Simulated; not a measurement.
# FGaH₄OSSi: one molecule under many settings

Aim: run FGaH₄OSSi under a spread of inputs, and see what each costs and gives.

Program: an electronic-structure code, Gaussian basis. Level of theory: the settings change from run to run. These are calculated values, not measurements.

## 1. The molecule

The geometry comes from an earlier relaxation with PBE0-D4 in a triple-zeta def2 set; it is a stationary point, not always the lowest conformer.

9 atoms, charge 0, spin multiplicity 1.

Atoms are counted from 1 here; the program's logs count them from 0.

Bond lengths: F1–Si2 1.587 Å, Si2–S3 2.209 Å, Si2–O4 1.585 Å, Si2–H6 1.473 Å, S3–H7 1.345 Å, O4–Ga5 1.885 Å, Ga5–H8 1.560 Å, Ga5–H9 1.558 Å. Angles: F1–Si2–S3 104.0°, F1–Si2–O4 115.0°, F1–Si2–H6 107.6°, S3–Si2–O4 101.7°, S3–Si2–H6 110.8°, O4–Si2–H6 116.9°, Si2–S3–H7 93.0°, Si2–O4–Ga5 108.1°, O4–Ga5–H8 112.4°, O4–Ga5–H9 113.2°, H8–Ga5–H9 130.2°.

## 2. SVWN5/pcseg-2

Options: density fitting with def2-universal-jkfit.

Contents of in.yaml:

```yaml
crystal:
  periodic: [false, false, false]
  atoms:
    - {symbol: F, position_ang: [-1.554555, 0.579715, 1.934271]}
    - {symbol: Si, position_ang: [-0.745399, 0.881927, 0.603129]}
    - {symbol: S, position_ang: [1.276277, 0.093824, 1.014507]}
    - {symbol: O, position_ang: [-1.177980, 0.017307, -0.653481]}
    - {symbol: Ga, position_ang: [0.157552, -1.276347, -0.962351]}
    - {symbol: H, position_ang: [-0.710506, 2.343855, 0.425600]}
    - {symbol: H, position_ang: [1.859251, 0.937407, 0.143966]}
    - {symbol: H, position_ang: [1.063671, -0.917811, -2.180462]}
    - {symbol: H, position_ang: [-0.168311, -2.659877, -0.325169]}
basis:
  gaussian: {orbitals: pcseg-2, fitting: {mean_field: def2-universal-jkfit}}
hamiltonian: {xc: {name: SVWN5}}
```

Started as:

```sh
> dft run in.yaml --threads 4 --pin off --events-out ev --progress --plain --max-ram 10444MiB
```

The program printed:

```text
Functional definition: SVWN5
  name "SVWN5"
  cite "Dirac, Proc. Camb. Phil. Soc. 26, 376 (1930) doi:10.1017/S0305004100016108"
  cite "Slater, Phys. Rev. 81, 385 (1951) doi:10.1103/PhysRev.81.385"
  cite "Vosko, Wilk & Nusair, Can. J. Phys. 58, 1200 (1980) doi:10.1139/p80-159"
  exchange = slater_x
  correlation = vwn5_c
748 factors; integrals over basis functions are off by at most 1.2e0 eV
mean field evaluation 1: about -75736.5677 eV, gradient 8.0e1 eV
mean field evaluation 2: about -75612.6694 eV, gradient 2.2e2 eV
mean field evaluation 4: about -75745.5886 eV, gradient 2.8e1 eV
mean field evaluation 8: about -75746.8626 eV, gradient 3.2e-1 eV
mean field evaluation 16: about -75746.8623 eV, gradient 1.3e-4 eV
mean field -75746.86234694 eV, -2783.6458481826 hartree, gradient 6.3e-5 eV, S^2 0.000000; 0 other end points of the search recorded, 0 dependent functions left out
reference -75746.86239932 eV, -2783.6458501078 hartree; 41, 41 occupied and 186, 186 virtual orbitals, 748 factors
Total energy: -75746.86239932 eV, -2783.6458501078 hartree
```

Wall time 0.7 s (4 threads of Intel Xeon 6975P-C, shared host); peak memory 0.32 GiB.

## 3. rPW86-PBE/def2-mTZVP

This run has finite nuclei.

in.yaml: that of step 2 with these lines changed.

```diff
@@ -13,3 +13,3 @@
 basis:
-  gaussian: {orbitals: pcseg-2, fitting: {mean_field: def2-universal-jkfit}}
-hamiltonian: {xc: {name: SVWN5}}
+  gaussian: {orbitals: def2-mTZVP, nuclear_model: gaussian}
+hamiltonian: {xc: {name: rPW86-PBE}}
```

Launched as before.

The program printed:

```text
Functional definition: rPW86-PBE
  name "rPW86-PBE"
  cite "Murray, Lee & Langreth, J. Chem. Theory Comput. 5, 2754 (2009) doi:10.1021/ct900365q"
  cite "Perdew, Burke & Ernzerhof, Phys. Rev. Lett. 77, 3865 (1996) doi:10.1103/PhysRevLett.77.3865"
  parent pbe
  exchange = rpw86_x
  correlation = pbe_c
1286 factors; their error is unknown
mean field evaluation 1: about -75962.5028 eV, gradient 8.9e1 eV
mean field evaluation 2: about -75834.5481 eV, gradient 2.3e2 eV
mean field evaluation 4: about -75972.7107 eV, gradient 2.8e1 eV
mean field evaluation 8: about -75973.9139 eV, gradient 3.3e-1 eV
mean field evaluation 16: about -75973.8846 eV, gradient 2.9e-4 eV
mean field -75973.88458852 eV, -2791.9887616795 hartree, gradient 5.9e-5 eV, S^2 0.000000; 0 other end points of the search recorded, 0 dependent functions left out
reference -75973.88471009 eV, -2791.9887661470 hartree; 41, 41 occupied and 94, 94 virtual orbitals, 1286 factors
Total energy: -75973.88471009 eV, -2791.9887661470 hartree
```

Wall time 1.7 s (4 threads of Intel Xeon 6975P-C, shared host); peak memory 0.25 GiB.

## 4. PBE/def2-mTZVP

This run has charge +1, multiplicity 2, density fitting with cc-pVTZ-jkfit, a point charge of -1.00 e beside it, D3(BJ) with three-body dispersion.

in.yaml: that of step 3 with these lines changed.

```diff
@@ -13,3 +13,6 @@
 basis:
-  gaussian: {orbitals: def2-mTZVP, nuclear_model: gaussian}
-hamiltonian: {xc: {name: rPW86-PBE}}
+  gaussian: {orbitals: def2-mTZVP, fitting: {mean_field: cc-pVTZ-jkfit}, point_charges: [{charge: -1.00, position_ang: [4.535, 0.537, 0.291]}]}
+total_charge: 1
+magnetization: {spin_polarized: true, initial_magnetization: 1}
+hamiltonian: {xc: {name: PBE}, dispersion: d3bjatm}
+output: {forces: true}
```

The command is unchanged.

The program printed, cut to the lines that bear on the results:

```text
Functional definition: PBE
  name "PBE"
  cite "Perdew, Burke & Ernzerhof, Phys. Rev. Lett. 77, 3865 (1996) doi:10.1103/PhysRevLett.77.3865"
  parent pbe
[...]
727 factors; integrals over basis functions are off by at most 1.6e-1 eV
[...]
mean field -75898.76167425 eV, -2789.2280455004 hartree, gradient 2.1e-5 eV, S^2 0.753774; 8 other end points of the search recorded, 0 dependent functions left out
[...]
reference -75898.76172071 eV, -2789.2280472076 hartree; 41, 40 occupied and 94, 95 virtual orbitals, 727 factors
Total energy: -75898.99691768 eV, -2789.2366905369 hartree
Atom 0 at    -1.554555     0.579715     1.934271 Å, force    -0.416608    -0.265072     0.413326 eV/Å
Atom 1 at    -0.745399     0.881927     0.603129 Å, force     0.436819     1.670381     1.755331 eV/Å
Atom 2 at     1.276277     0.093824     1.014507 Å, force     0.207063    -0.418535     0.555863 eV/Å
Atom 3 at    -1.177980     0.017307    -0.653481 Å, force    -0.315310    -1.055841    -1.490735 eV/Å
Atom 4 at     0.157552    -1.276347    -0.962351 Å, force     0.384621     0.155649    -0.959590 eV/Å
Atom 5 at    -0.710506     2.343855     0.425600 Å, force     0.046490     0.141551    -0.202168 eV/Å
Atom 6 at     1.859251     0.937407     0.143966 Å, force     0.967456     0.324054    -0.375461 eV/Å
Atom 7 at     1.063671    -0.917811    -2.180462 Å, force    -0.112147    -0.120181    -0.196333 eV/Å
Atom 8 at    -0.168311    -2.659877    -0.325169 Å, force    -0.013633    -0.397509     0.488943 eV/Å
Dipole moment:     1.118235     0.208465    -0.110460 e Å
```

Wall time 3.9 s (4 threads of Intel Xeon 6975P-C, shared host); peak memory 0.27 GiB.

Largest force 2.462 eV/Å, ⟨S²⟩ 0.754.

## 5. PBE0/def2-TZVPP

Set apart from the defaults: density fitting with def2-universal-jkfit, the search for lower states set to light.

in.yaml: that of step 4 with these lines changed.

```diff
@@ -13,6 +13,4 @@
 basis:
-  gaussian: {orbitals: def2-mTZVP, fitting: {mean_field: cc-pVTZ-jkfit}, point_charges: [{charge: -1.00, position_ang: [4.535, 0.537, 0.291]}]}
-total_charge: 1
-magnetization: {spin_polarized: true, initial_magnetization: 1}
-hamiltonian: {xc: {name: PBE}, dispersion: d3bjatm}
-output: {forces: true}
+  gaussian: {orbitals: def2-TZVPP, fitting: {mean_field: def2-universal-jkfit}}
+hamiltonian: {xc: {name: PBE0}}
+scf: {lower_state_search: light}
```

The command is unchanged.

The program printed:

```text
Functional definition: PBE0
  name "PBE0"
  cite "Adamo & Barone, J. Chem. Phys. 110, 6158 (1999) doi:10.1063/1.478522"
  cite "Perdew, Burke & Ernzerhof, Phys. Rev. Lett. 77, 3865 (1996) doi:10.1103/PhysRevLett.77.3865"
  parent pbe
  parameter a = 0.25
  parameter kappa = 0.804
  parameter beta = 0.06672455060314922
  exchange = (1 - a)*pbe_x(kappa = kappa, mu = beta*pi^2/3) + a*exact_x
  correlation = pbe_c(beta = beta)
748 factors; integrals over basis functions are off by at most 1.6e0 eV
mean field evaluation 1: about -75901.8490 eV, gradient 6.8e1 eV
mean field evaluation 2: about -75878.2680 eV, gradient 1.3e2 eV
mean field evaluation 4: about -75908.6585 eV, gradient 9.1e0 eV
mean field evaluation 8: about -75908.7584 eV, gradient 1.5e-1 eV
mean field evaluation 16: about -75908.7584 eV, gradient 4.8e-5 eV
mean field -75908.75841924 eV, -2789.5954191025 hartree, gradient 4.8e-5 eV, S^2 0.000000; 0 other end points of the search recorded, 0 dependent functions left out
reference -75908.75845170 eV, -2789.5954202954 hartree; 41, 41 occupied and 209, 209 virtual orbitals, 748 factors
Total energy: -75908.75845170 eV, -2789.5954202954 hartree
```

Run time: 1.6 s. Hardware: 4 threads of Intel Xeon 6975P-C, shared host; peak memory 0.48 GiB.

## 6. B97M-V/def2-SVPD

This run has unrestricted orbitals, a point charge of 2.00 e beside it.

in.yaml: that of step 5 with these lines changed.

```diff
@@ -13,4 +13,5 @@
 basis:
-  gaussian: {orbitals: def2-TZVPP, fitting: {mean_field: def2-universal-jkfit}}
-hamiltonian: {xc: {name: PBE0}}
-scf: {lower_state_search: light}
+  gaussian: {orbitals: def2-SVPD, point_charges: [{charge: 2.00, position_ang: [5.925, 0.285, -0.325]}]}
+magnetization: {spin_polarized: true, initial_magnetization: 0}
+hamiltonian: {xc: {name: B97M-V}}
+output: {forces: true}
```

Same command.

The program printed, cut to the lines that bear on the results:

```text
Functional definition: B97M-V
  name "B97M-V"
  cite "Mardirossian & Head-Gordon, J. Chem. Phys. 142, 074111 (2015) doi:10.1063/1.4907719"
  cite "Becke, J. Chem. Phys. 107, 8554 (1997) doi:10.1063/1.475007"
  cite "Vydrov & Van Voorhis, J. Chem. Phys. 133, 244103 (2010) doi:10.1063/1.3521275"
  # Of w^i u^j: cxij and so on, Table III.
[...]
  gx(w, u) = cx00 + cx01*u + cx02*u^2 + (cx10 + cx11*u)*w
  gss(w, u) = css00 + css02*u^2 + css10*w + (css32*w^3 + css42*w^4)*u^2
  gos(w, u) = cos00 + cos01*u + cos03*u^3 + cos10*w + cos32*w^3*u^2
[...]
      + integral(e_c_pw_mod_opposite_spin*gos(b97_w_opposite, b97_u_opposite)) + vv10(b, c)
1539 factors; their error is unknown
[...]
mean field -75892.08361151 eV, -2788.9826312210 hartree, gradient 2.6e-5 eV, S^2 0.000000; 0 other end points of the search recorded, 0 dependent functions left out
[...]
Total energy: -75892.08369577 eV, -2788.9826343175 hartree
Atom 0 at    -1.554555     0.579715     1.934271 Å, force    -0.100091    -0.232626     0.696163 eV/Å
Atom 1 at    -0.745399     0.881927     0.603129 Å, force    -0.995593     1.154790    -0.226446 eV/Å
Atom 2 at     1.276277     0.093824     1.014507 Å, force     1.025799    -0.251176     0.412918 eV/Å
Atom 3 at    -1.177980     0.017307    -0.653481 Å, force     0.437910    -0.506735    -0.486305 eV/Å
Atom 4 at     0.157552    -1.276347    -0.962351 Å, force    -0.719293    -0.502041    -0.298765 eV/Å
Atom 5 at    -0.710506     2.343855     0.425600 Å, force     0.219549    -0.015150     0.021355 eV/Å
Atom 6 at     1.859251     0.937407     0.143966 Å, force    -0.149514     0.205317    -0.151164 eV/Å
Atom 7 at     1.063671    -0.917811    -2.180462 Å, force     0.274370     0.113033    -0.004466 eV/Å
Atom 8 at    -0.168311    -2.659877    -0.325169 Å, force     0.141982     0.102325    -0.011188 eV/Å
Dipole moment:    -0.310823     0.163570    -0.050379 e Å
```

Run time: 7 s. Hardware: 4 threads of Intel Xeon 6975P-C, shared host; peak memory 0.52 GiB.

Largest force 1.541 eV/Å, dipole 1.70 D, ⟨S²⟩ 0.000.

## 7. revPBE/aug-cc-pVDZ

This run has high accuracy, the search for lower states set to light.

in.yaml: that of step 6 with these lines changed.

```diff
@@ -13,5 +13,5 @@
 basis:
-  gaussian: {orbitals: def2-SVPD, point_charges: [{charge: 2.00, position_ang: [5.925, 0.285, -0.325]}]}
-magnetization: {spin_polarized: true, initial_magnetization: 0}
-hamiltonian: {xc: {name: B97M-V}}
-output: {forces: true}
+  gaussian: {orbitals: aug-cc-pVDZ}
+hamiltonian: {xc: {name: revPBE}}
+accuracy: high
+scf: {lower_state_search: light}
```

Launched as before.

The program printed:

```text
Functional definition: revPBE
  name "revPBE"
  cite "Zhang & Yang, Phys. Rev. Lett. 80, 890 (1998) doi:10.1103/PhysRevLett.80.890"
  cite "Perdew, Burke & Ernzerhof, Phys. Rev. Lett. 77, 3865 (1996) doi:10.1103/PhysRevLett.77.3865"
  parameter kappa = 1.245
  parameter beta = 0.06672455060314922
  exchange = pbe_x(kappa = kappa, mu = beta*pi^2/3)
  correlation = pbe_c(beta = beta)
3496 factors; integrals over basis functions are off by at most 4.3e-9 eV
mean field evaluation 1: about -75904.3587 eV, gradient 7.4e1 eV
mean field evaluation 2: about -75769.5631 eV, gradient 2.1e2 eV
mean field evaluation 4: about -75913.2560 eV, gradient 2.6e1 eV
mean field evaluation 8: about -75914.5470 eV, gradient 7.2e-1 eV
mean field evaluation 16: about -75914.5445 eV, gradient 2.7e-4 eV
mean field -75914.54454355 eV, -2789.8080552490 hartree, gradient 2.0e-8 eV, S^2 0.000000; 0 other end points of the search recorded, 0 dependent functions left out
reference -75914.54455995 eV, -2789.8080558518 hartree; 41, 41 occupied and 131, 131 virtual orbitals, 3496 factors
Total energy: -75914.54455995 eV, -2789.8080558518 hartree
```

It took 5.5 s on 4 threads of Intel Xeon 6975P-C, shared host; peak memory 0.85 GiB.

## 8. BHLYP/def2-TZVPD

Options: charge +1, multiplicity 2, a point charge of 2.00 e beside it, D3(BJ) dispersion, the search for lower states set to light.

in.yaml: that of step 7 with these lines changed.

```diff
@@ -13,5 +13,7 @@
 basis:
-  gaussian: {orbitals: aug-cc-pVDZ}
-hamiltonian: {xc: {name: revPBE}}
-accuracy: high
+  gaussian: {orbitals: def2-TZVPD, point_charges: [{charge: 2.00, position_ang: [4.596, -0.474, 0.066]}]}
+total_charge: 1
+magnetization: {spin_polarized: true, initial_magnetization: 1}
+hamiltonian: {xc: {name: BHLYP}, dispersion: d3bj}
 scf: {lower_state_search: light}
+output: {forces: true}
```

Launched as before.

The program printed, cut to the lines that bear on the results:

```text
Functional definition: BHLYP
  name "BHLYP"
  cite "Becke, J. Chem. Phys. 98, 1372 (1993) doi:10.1063/1.464304"
  cite "Becke, Phys. Rev. A 38, 3098 (1988) doi:10.1103/PhysRevA.38.3098"
  cite "Lee, Yang & Parr, Phys. Rev. B 37, 785 (1988) doi:10.1103/PhysRevB.37.785"
[...]
1742 factors; their error is unknown
[...]
mean field -75908.97017352 eV, -2789.6032009289 hartree, gradient 4.2e-5 eV, S^2 0.778331; 6 other end points of the search recorded, 0 dependent functions left out
[...]
reference -75908.97043366 eV, -2789.6032104888 hartree; 41, 40 occupied and 218, 219 virtual orbitals, 1742 factors
Total energy: -75909.37085367 eV, -2789.6179256529 hartree
Atom 0 at    -1.554555     0.579715     1.934271 Å, force     1.287050    -0.206899    -1.747581 eV/Å
Atom 1 at    -0.745399     0.881927     0.603129 Å, force    -2.599187     2.502137     3.710726 eV/Å
Atom 2 at     1.276277     0.093824     1.014507 Å, force     2.594706    -0.477526    -0.374292 eV/Å
Atom 3 at    -1.177980     0.017307    -0.653481 Å, force     0.311670    -1.861495    -1.347835 eV/Å
Atom 4 at     0.157552    -1.276347    -0.962351 Å, force    -0.702838     0.594589    -0.840944 eV/Å
Atom 5 at    -0.710506     2.343855     0.425600 Å, force     0.386971    -0.342832    -0.330713 eV/Å
Atom 6 at     1.859251     0.937407     0.143966 Å, force    -0.448420     0.412640     0.073846 eV/Å
Atom 7 at     1.063671    -0.917811    -2.180462 Å, force     0.079546    -0.084082    -0.053424 eV/Å
Atom 8 at    -0.168311    -2.659877    -0.325169 Å, force    -0.273938    -0.515133     0.299381 eV/Å
Dipole moment:    -1.042163     0.090824    -0.516885 e Å
```

It took 22 s on 4 threads of Intel Xeon 6975P-C, shared host; peak memory 1.8 GiB.

Largest force 5.176 eV/Å, ⟨S²⟩ 0.778.

## 9. PBE-QIDH/6-31G

in.yaml: that of step 8 with these lines changed.

```diff
@@ -13,7 +13,4 @@
 basis:
-  gaussian: {orbitals: def2-TZVPD, point_charges: [{charge: 2.00, position_ang: [4.596, -0.474, 0.066]}]}
-total_charge: 1
-magnetization: {spin_polarized: true, initial_magnetization: 1}
-hamiltonian: {xc: {name: BHLYP}, dispersion: d3bj}
-scf: {lower_state_search: light}
+  gaussian: {orbitals: 6-31G}
+hamiltonian: {xc: {name: PBE-QIDH}}
 output: {forces: true}
```

Launched as before.

The program printed, cut to the lines that bear on the results:

```text
Functional definition: PBE-QIDH
  name "PBE-QIDH"
  cite "Brémond, Sancho-García, Pérez-Jiménez & Adamo, J. Chem. Phys. 141, 031101 (2014) doi:10.1063/1.4890314"
  cite "Perdew, Burke & Ernzerhof, Phys. Rev. Lett. 77, 3865 (1996) doi:10.1103/PhysRevLett.77.3865"
[...]
811 factors; integrals over basis functions are off by at most 6.0e-4 eV
[...]
mean field -75866.07676005 eV, -2788.0268970581 hartree, gradient 2.4e-6 eV, S^2 0.000000; 0 other end points of the search recorded, 0 dependent functions left out
21 core orbitals not correlated: weight in the atoms' cores, before any rotation towards them, 1.000 or more for the frozen orbitals, at most 0.000 for the correlated occupied ones
reference -75866.07677665 eV, -2788.0268976682 hartree; 20, 20 occupied and 40, 40 virtual orbitals, 811 factors
second order -17.54831453 eV of doubles, -0.00000000 eV of singles
[...]
Total energy: -75871.92621483 eV, -2788.2418605563 hartree
Atom 0 at    -1.554555     0.579715     1.934271 Å, force    -1.757327    -0.642177     2.984376 eV/Å
Atom 1 at    -0.745399     0.881927     0.603129 Å, force     0.656884     3.252130    -0.090390 eV/Å
Atom 2 at     1.276277     0.093824     1.014507 Å, force     0.866327    -0.460854     0.436231 eV/Å
Atom 3 at    -1.177980     0.017307    -0.653481 Å, force    -0.163648    -1.912982    -2.402670 eV/Å
Atom 4 at     0.157552    -1.276347    -0.962351 Å, force    -0.329627    -0.877813    -0.737558 eV/Å
Atom 5 at    -0.710506     2.343855     0.425600 Å, force     0.057923     0.207012     0.004438 eV/Å
Atom 6 at     1.859251     0.937407     0.143966 Å, force     0.603743     0.352574    -0.230064 eV/Å
Atom 7 at     1.063671    -0.917811    -2.180462 Å, force     0.017802     0.017770     0.077369 eV/Å
Atom 8 at    -0.168311    -2.659877    -0.325169 Å, force     0.047922     0.064341    -0.041730 eV/Å
Dipole moment:     0.511950     0.336625    -0.256741 e Å
```

Wall time 1.9 s (4 threads of Intel Xeon 6975P-C, shared host).

Largest force 3.522 eV/Å, dipole 3.19 D.

## 10. CAM-B3LYP/6-31G*

This run has D3(BJ) dispersion, high accuracy.

in.yaml: that of step 9 with these lines changed.

```diff
@@ -13,4 +13,4 @@
 basis:
-  gaussian: {orbitals: 6-31G}
-hamiltonian: {xc: {name: PBE-QIDH}}
-output: {forces: true}
+  gaussian: {orbitals: "6-31G*"}
+hamiltonian: {xc: {name: CAM-B3LYP}, dispersion: d3bj}
+accuracy: high
```

The command is unchanged.

The program printed, cut to the lines that bear on the results:

```text
Functional definition: CAM-B3LYP
  name "CAM-B3LYP"
  cite "Yanai, Tew & Handy, Chem. Phys. Lett. 393, 51 (2004) doi:10.1016/j.cplett.2004.06.011"
  cite "Iikura, Tsuneda, Yanai & Hirao, J. Chem. Phys. 115, 3540 (2001) doi:10.1063/1.1383587"
  cite "Becke, Phys. Rev. A 38, 3098 (1988) doi:10.1103/PhysRevA.38.3098"
  cite "Lee, Yang & Parr, Phys. Rev. B 37, 785 (1988) doi:10.1103/PhysRevB.37.785"
  cite "Vosko, Wilk & Nusair, Can. J. Phys. 58, 1200 (1980) doi:10.1139/p80-159"
[...]
  # Exact exchange under (alpha + beta erf(omega r))/r, Becke's under what is left of 1/r.
[...]
2326 factors; integrals over basis functions are off by at most 4.5e-9 eV
500 factors; integrals over basis functions are off by at most 2.2e-9 eV
[...]
mean field -75918.03992326 eV, -2789.9365080840 hartree, gradient 2.8e-8 eV, S^2 0.000000; 0 other end points of the search recorded, 0 dependent functions left out
reference -75918.03994575 eV, -2789.9365089106 hartree; 41, 41 occupied and 70, 70 virtual orbitals, 2326 factors
Total energy: -75918.26029759 eV, -2789.9446066914 hartree
```

Wall time 2.7 s (4 threads of Intel Xeon 6975P-C, shared host); peak memory 0.63 GiB.

## 11. The runs in one table

```csv
level,charge,multiplicity,geometry,functions,energy (eV),time
SVWN5/pcseg-2,0,1,relaxed,227,-75746.862,0.7 s
rPW86-PBE/def2-mTZVP,0,1,relaxed,135,-75973.885,1.7 s
PBE/def2-mTZVP,1,2,"relaxed, point charge",135,-75898.997,3.9 s
PBE0/def2-TZVPP,0,1,relaxed,250,-75908.758,1.6 s
B97M-V/def2-SVPD,0,1,"relaxed, point charge",167,-75892.084,7 s
revPBE/aug-cc-pVDZ,0,1,relaxed,172,-75914.545,5.5 s
BHLYP/def2-TZVPD,1,2,"relaxed, point charge",259,-75909.371,22 s
PBE-QIDH/6-31G,0,1,relaxed,81,-75871.926,1.9 s
CAM-B3LYP/6-31G*,0,1,relaxed,111,-75918.260,2.7 s
```

## 12. What came out

```
                                         quantity                   value
                                             runs                       9
                                         quickest    SVWN5/pcseg-2, 0.7 s
                                          slowest  BHLYP/def2-TZVPD, 22 s
spread of total energies, same state and geometry                227.0 eV
```

What this shows: Run time spans a factor of 31, from SVWN5/pcseg-2 to BHLYP/def2-TZVPD. The jobs differ in tasks and options as well as level. Total energies at one charge and spin differ by 227 eV between levels, so only differences within one level mean anything. 
